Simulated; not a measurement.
# BaTiO3: response to strain, part 2 of 2

BaTiO3 is deformed so: zz strain of -2 %. What stress and forces result, by LAPW, PAW and all-electron datasets made for the crystal?

DFT PBEsol; a database cell (COD). «Crystal datasets» are all-electron PAW datasets made for this crystal. Earlier steps stand in the parts before.

## 5. All-electron PAW on datasets made for the crystal

input.yaml

```yaml
crystal:
  lattice:
    - [3.9998, 0.0, 0.0]
    - [0.0, 3.9998, 0.0]
    - [0.0, 0.0, 3.93764]
  atoms:
    - { symbol: Ba, position: [0.0, 0.0, 0.0] }
    - { symbol: Ti, position: [0.5, 0.5, 0.482] }
    - { symbol: O, position: [0.5, 0.5, 0.016] }
    - { symbol: O, position: [0.5, 0.0, 0.515] }
    - { symbol: O, position: [0.0, 0.5, 0.515] }
kpoints:
  mp_grid: { grid: [7, 7, 7] }
scf:
  occupations: { method: fermi_dirac, width: 0.08 }
hamiltonian:
  xc: pbesol
  pseudopotentials: { kind: all_electron, datasets: crystal }
output:
  forces: true
  stress: true
  eigenvalues: true
  efg: { contact_densities: true }
```

Started as:

```sh
dft run input.yaml --threads 2 --pin off --max-ram 8192MiB --backend cpu --events-out ev --progress --plain --runs-dir out
```

Output:

```text
hamiltonian.pseudopotentials.datasets: crystal makes datasets for this crystal and solves the spheres of its atoms anew in each pass: cutoff 620.0 eV, the density's 2480.0 eV; for an error of 0.50 meV an atom under PBE, 2.5 meV for the cell; an energy difference from a run of another recipe may be off by several times the error for the cell, under r2SCAN by more, where some 0.1 meV an atom stays at smaller errors; O in spheres of 0.847 Å, 6 of its electrons in bands; Ti in spheres of 0.984 Å, 12 of its electrons in bands; Ba in spheres of 1.376 Å, 10 of its electrons in bands
Ba: output.efg is read without spin–orbit coupling, which moves field gradients at and beside such atoms by some per cent and up to a factor of two; PAW files take it under magnetization.noncollinear and magnetization.spin_orbit
Engine: dft
Pseudopotentials: kind: all_electron
Pseudopotential: Ba, paw, valence charge 10, recommended cutoff 620 eV (normal), Koelling and Harmon's equation, gaussian nucleus
Pseudopotential: Ti, paw, valence charge 12, recommended cutoff 620 eV (normal), Koelling and Harmon's equation, gaussian nucleus
Pseudopotential: O, paw, valence charge 6, recommended cutoff 620 eV (normal), Koelling and Harmon's equation, gaussian nucleus
Functional definition: PBEsol
  exchange = pbesol_x
  correlation = pbesol_c
Crystal: 5 atoms, lattice volume = 62.996 Å³
Basis set: ecut = 620 eV, 2171 PW (Γ), exchange–correlation on 72×72×64 points (8 copies of the dense FFT grid, shifted against one another)
Bands: 25, of which v1, the nominal top of the filled ones, is band 20 counted from 1 (19 counted from 0)
Symmetry: 8 space group operations
Space group: P4mm (ITA 99), of the structure as read, at distance tolerance 4.0e-5 Å
k-points: 40 of 343 (time reversal used)
Non-local potential: Ba, projectors of the file, l = 0: 2, l = 1: 2, l = 2: 2, l = 3: 2
Non-local potential: Ti, projectors of the file, l = 0: 2, l = 1: 2, l = 2: 2
Non-local potential: O, projectors of the file, l = 0: 1, l = 1: 1
PAW form: soft (Blöchl's): semilocal exchange-correlation on the pseudo side does not see the compensation charge
PAW one-centre angular grid: Ba, 194 points (default); XC on its mesh's 1851 points in the sphere
PAW one-centre angular grid: Ti, 590 points (default); XC on its mesh's 1841 points in the sphere
PAW one-centre angular grid: O, 110 points (default); XC on its mesh's 1889 points in the sphere
Initial density: superposition of atomic densities (neutral atoms: chi_scale 0, normalization atom)
Initial wavefunctions: pseudopotential atomic-orbital guess
Functional: x = pbesol(κ = 0.804, μ = 0.12345679012345678), c = pbesol(β = 0.046)
iter 1 solved again at ethr=5.90e-2 eV; its pass at ethr=1.00e-1 eV (dr2=2.36e1 eV) is discarded
SCF iter   1: F=—  HF=-250632.421642 eV  |F-HF|=—  |Δ(HF+E_count)|=         —  Δρ=1.89e-1  dr2=2.38e1  ethr=5.90e-2  ⟨swp⟩=2.8  Hψ=5087  notcnv=0
preconditioner: auto → Resta (q_TF=auto, 2.529 Å⁻¹)  ε∞=3.6  [insulator: Δε(μ)=5.898 eV  Ē_g=17.991 eV  σ=0.080 eV  W_gap=1.00  n_scr=18 (ndim 8)  ℏωp=28.8 eV  f_vac=0.000  D(μ)=0.00/eV (n_scr^D=0)  ε∞_Penn≈3.6]
SCF iter   2: F=—  HF=-250627.373143 eV  |F-HF|=—  |Δ(HF+E_count)|=    5.05e0  Δρ=1.01e-1  dr2=4.07e0  ethr=5.90e-2  ⟨swp⟩=4.5  Hψ=2703  notcnv=3  defer=4
SCF iter   3: F=—  HF=-250626.850724 eV  |F-HF|=—  |Δ(HF+E_count)|=   5.22e-1  Δρ=3.00e-2  dr2=5.13e-1  ethr=1.02e-2  ⟨swp⟩=3.6  Hψ=2331  notcnv=0  defer=8
SCF iter   4: F=—  HF=-250626.858182 eV  |F-HF|=—  |Δ(HF+E_count)|=   7.46e-3  Δρ=2.98e-2  dr2=6.49e-1  ethr=1.28e-3  ⟨swp⟩=4.5  Hψ=2742  notcnv=0  defer=7
SCF iter   5: F=—  HF=-250626.775360 eV  |F-HF|=—  |Δ(HF+E_count)|=   8.28e-2  Δρ=1.30e-2  dr2=1.37e-1  ethr=1.28e-3  ⟨swp⟩=2.9  Hψ=2459  notcnv=0  defer=8
iter 6 solved again at ethr=9.23e-6 eV; its pass at ethr=3.41e-4 eV (dr2=3.69e-3 eV) is discarded
SCF iter   6: F=—  HF=-250626.753477 eV  |F-HF|=—  |Δ(HF+E_count)|=   2.19e-2  Δρ=2.60e-3  dr2=3.68e-3  ethr=9.23e-6  ⟨swp⟩=4.1  Hψ=4328  notcnv=0  defer=2
SCF iter   7: F=—  HF=-250626.753644 eV  |F-HF|=—  |Δ(HF+E_count)|=   1.67e-4  Δρ=2.53e-3  dr2=3.59e-3  ethr=9.21e-6  ⟨swp⟩=3.5  Hψ=2299  notcnv=0  defer=1
SCF iter   8: F=—  HF=-250626.752956 eV  |F-HF|=—  |Δ(HF+E_count)|=   6.88e-4  Δρ=4.98e-4  dr2=1.38e-4  ethr=8.98e-6  ⟨swp⟩=3.0  Hψ=1961  notcnv=0  defer=1
SCF iter   9: F=—  HF=-250626.752967 eV  |F-HF|=—  |Δ(HF+E_count)|=   1.06e-5  Δρ=1.64e-4  dr2=1.84e-5  ethr=3.45e-7  ⟨swp⟩=3.8  Hψ=2512  notcnv=0
SCF iter  10: F=—  HF=-250626.752970 eV  |F-HF|=—  |Δ(HF+E_count)|=   3.08e-6  Δρ=4.06e-5  dr2=1.41e-6  ethr=4.60e-8  ⟨swp⟩=3.9  Hψ=2137  notcnv=0
SCF iter  11: F=—  HF=-250626.752970 eV  |F-HF|=—  |Δ(HF+E_count)|=   2.87e-8  Δρ=2.30e-5  dr2=4.39e-7  ethr=3.53e-9  ⟨swp⟩=3.3  Hψ=1917  notcnv=0
SCF iter  12: F=-250626.752970 eV  HF=-250626.752970 eV  |F-HF|=1.56e-8  |Δ(HF+E_count)|=   7.45e-8  Δρ=5.13e-6  dr2=1.76e-8  ethr=1.10e-9  ⟨swp⟩=2.8  Hψ=1848  notcnv=0
SCF 1 converged in 12 iterations: F = -250626.752969 eV  dr2 = 1.76e-8
  Residual-converged pass: ⟨swp⟩=5.0  Hψ=3497  notcnv=0  max |occ|·‖R‖ = 6.3e-6 eV (tolerance 6.7e-6 eV)  dr2=1.43e-8  dr2_onsite=3.52e-9  max |Δocc| = 8.6e-9
SCF converged after 12 iterations
Free energy (F): -250626.752969 eV
Harris-Foulkes:  -250626.752969 eV  (|F-HF|=1.56e-8)
Internal energy: -250626.752968 eV  (E = F + TS)
E sigma→0 (E₀):  -250626.752969 eV
Entropy (-TS):   -0.000001 eV (-0.000 meV/atom)
Past the cutoff: the bands carry plane waves up to 1.75 times it, of which those up to 1.5 times it add -0.000065 eV an atom, each by itself; the spheres take 0.000042 eV an atom off the energy for waves past 1.75 times it
By the cutoff:   a pressure is off by up to 0.005 GPa (1.2 times the spheres' own share and the shells' term, over an atom's volume, and 0.004 GPa: a bound that held against runs at twice the plane waves)
Past the cutoffs: a stress includes 0.0008 GPa for waves and charges beyond them, in addition to the slope of what the spheres take
In the spheres:  the bands' charges fall short by 7.5e-7 e at most (sound up to 1e-3)
Fermi energy:    13.395393 eV
--- Per-component energies (eV) ---
  The terms above E_closure are by the made datasets' own strengths, without shells solved beside the bands.
--- Forces (eV/Å), atoms counted from 1 ---
  atom   1  Ba    -0.00000000     0.00000000    -0.08195249
  atom   2  Ti     0.00000000     0.00000000     0.33067525
  atom   3  O      0.00000000     0.00000000     0.03947215
  atom   4  O     -0.00000000     0.00000000    -0.14410770
  atom   5  O     -0.00000000    -0.00000000    -0.14410770
  max |Σ_I F_I| component: 2.05e-5 eV/Å
--- Stress (GPa, compression-positive) ---
       -1.993596       0.000000       0.000000
        0.000000      -1.993596       0.000000
        0.000000       0.000000       3.956656
  P = ⅓ Tr σ = -0.0102 GPa (-0.102 kbar)
--- PAW observables at the nuclei: V_zz in 10²¹ V/m², potentials from the cell's mean, atoms counted from 1 ---
  atom   1  Ba V_zz =    -0.685704   η = 0.0000   by run symmetry: allowed
            electrostatic potential = -9625.991968 V   contact ρ = 2062251.099896 e/Å³
  atom   2  Ti V_zz =    -1.958289   η = 0.0000   by run symmetry: allowed
            electrostatic potential = -2528.824385 V   contact ρ = 56692.002590 e/Å³
  atom   3  O  V_zz =    +0.716585   η = 0.0000   by run symmetry: allowed
            electrostatic potential = -626.909461 V   contact ρ = 2144.620226 e/Å³
  atom   4  O  V_zz =    +2.640806   η = 0.2718   by run symmetry: allowed
            electrostatic potential = -627.070230 V   contact ρ = 2144.287953 e/Å³
  atom   5  O  V_zz =    +2.640806   η = 0.2718   by run symmetry: allowed
            electrostatic potential = -627.070230 V   contact ρ = 2144.287953 e/Å³
--- Band table (eV; the first three rows and the last of 40) ---
  k-point 0: bands = ["-43.6923", "-20.1076", "-20.0368", "-20.0368", "-12.1559", "-4.4319", "-3.7770", "-3.6359", "2.6166", "2.6166", "2.6965", "10.1178", "10.1178", "10.1603", "11.0591", "11.0591", "11.2751", "12.1677", "12.1677", "12.1687", "14.2569", "14.5983"]
  k-point 1: bands = ["-43.6920", "-20.1206", "-20.0363", "-20.0363", "-12.1289", "-4.4034", "-3.7959", "-3.6283", "2.6528", "2.6528", "2.7774", "9.7588", "10.0569", "10.0569", "10.8237", "10.8237", "11.0892", "11.7440", "12.0813", "12.0813", "14.2856", "14.9615"]
  k-point 2: bands = ["-43.6914", "-20.1494", "-20.0351", "-20.0351", "-12.0671", "-4.4543", "-3.7061", "-3.6112", "2.7370", "2.7370", "2.9569", "8.9002", "9.8548", "9.8548", "10.4658", "10.4658", "10.7215", "11.0390", "11.9021", "11.9021", "14.3520", "15.6875"]
  k-point 39: bands = ["-43.6890", "-20.1660", "-20.0827", "-20.0826", "-11.8682", "-3.6435", "-3.4733", "-3.4277", "1.9103", "1.9444", "2.0538", "7.9750", "8.5767", "8.7731", "9.7867", "9.9469", "10.1595", "12.2303", "12.2307", "12.3258", "16.6347", "16.7427"]
```

Wall time 34 s (2 threads of Arm Neoverse V1, shared host); peak memory 1.1 GiB.

In short: pressure -0.01 GPa; gap on the k mesh 1.93 eV (an odd mesh misses the zone boundary); largest force 0.331 eV/Å; Vzz Ba1 -0.69 (η = 0.00), Ti2 -1.96 (η = 0.00), O3 0.72 (η = 0.00), O4 2.64 (η = 0.27) (10²¹ V/m²).

## 6. Side by side

Stress (GPa, compression positive):

```csv
method,xx,yy,zz,yz,xz,xy
LAPW,-1.99,-1.99,3.96,0.00,0.00,0.00
PAW,-2.01,-2.01,3.97,0.00,0.00,0.00
crystal datasets,-1.99,-1.99,3.96,0.00,0.00,0.00
```

Forces (eV/Å):

```csv
atom,LAPW x,LAPW y,LAPW z,PAW x,PAW y,PAW z,crystal datasets x,crystal datasets y,crystal datasets z
Ba1,0.000,0.000,-0.082,0.000,0.000,-0.082,0.000,0.000,-0.082
Ti2,0.000,0.000,0.330,0.000,0.000,0.338,0.000,0.000,0.331
O3,0.000,0.000,0.040,0.000,0.000,0.033,0.000,0.000,0.039
O4,0.000,0.000,-0.144,0.000,0.000,-0.144,0.000,0.000,-0.144
O5,0.000,0.000,-0.144,0.000,0.000,-0.144,0.000,0.000,-0.144
```

```
          method  pressure (GPa)  gap on the k mesh (eV)  largest force (eV/Å)  Vzz Ba1 (10²¹ V/m²)  Vzz Ti2 (10²¹ V/m²)  Vzz O3 (10²¹ V/m²)  SCF cycles, all passes
            LAPW           -0.01                    1.93                 0.330                    –                    –                   –                      10
             PAW           -0.02                    1.94                 0.338                -0.68                -1.92                0.78                       6
crystal datasets           -0.01                    1.93                 0.331                -0.69                -1.96                0.72                      12
```

## 7. Results

What follows sums up all 2 parts.

| quantity | value |
| --- | --- |
| pressure | LAPW -0.01, PAW -0.02, crystal datasets -0.01 GPa |
| largest shear or deviatoric stress (LAPW) | 3.97 GPa |

**Reading.** The largest part of the stress beyond the pressure is 3.97 GPa in size, in the zz component; the atoms are carried along and not relaxed. No run of the undeformed cell stands beside it, so the pressure holds what the given cell had before the change. PAW: stress within 0.01 GPa of LAPW, forces within 8 meV/Å. Crystal datasets: stress within 0.01 GPa of LAPW, forces within 1 meV/Å. Spin-orbit coupling is left out, though the cell holds Ba; in elements this heavy it can shift bands and gaps by tenths of an eV.
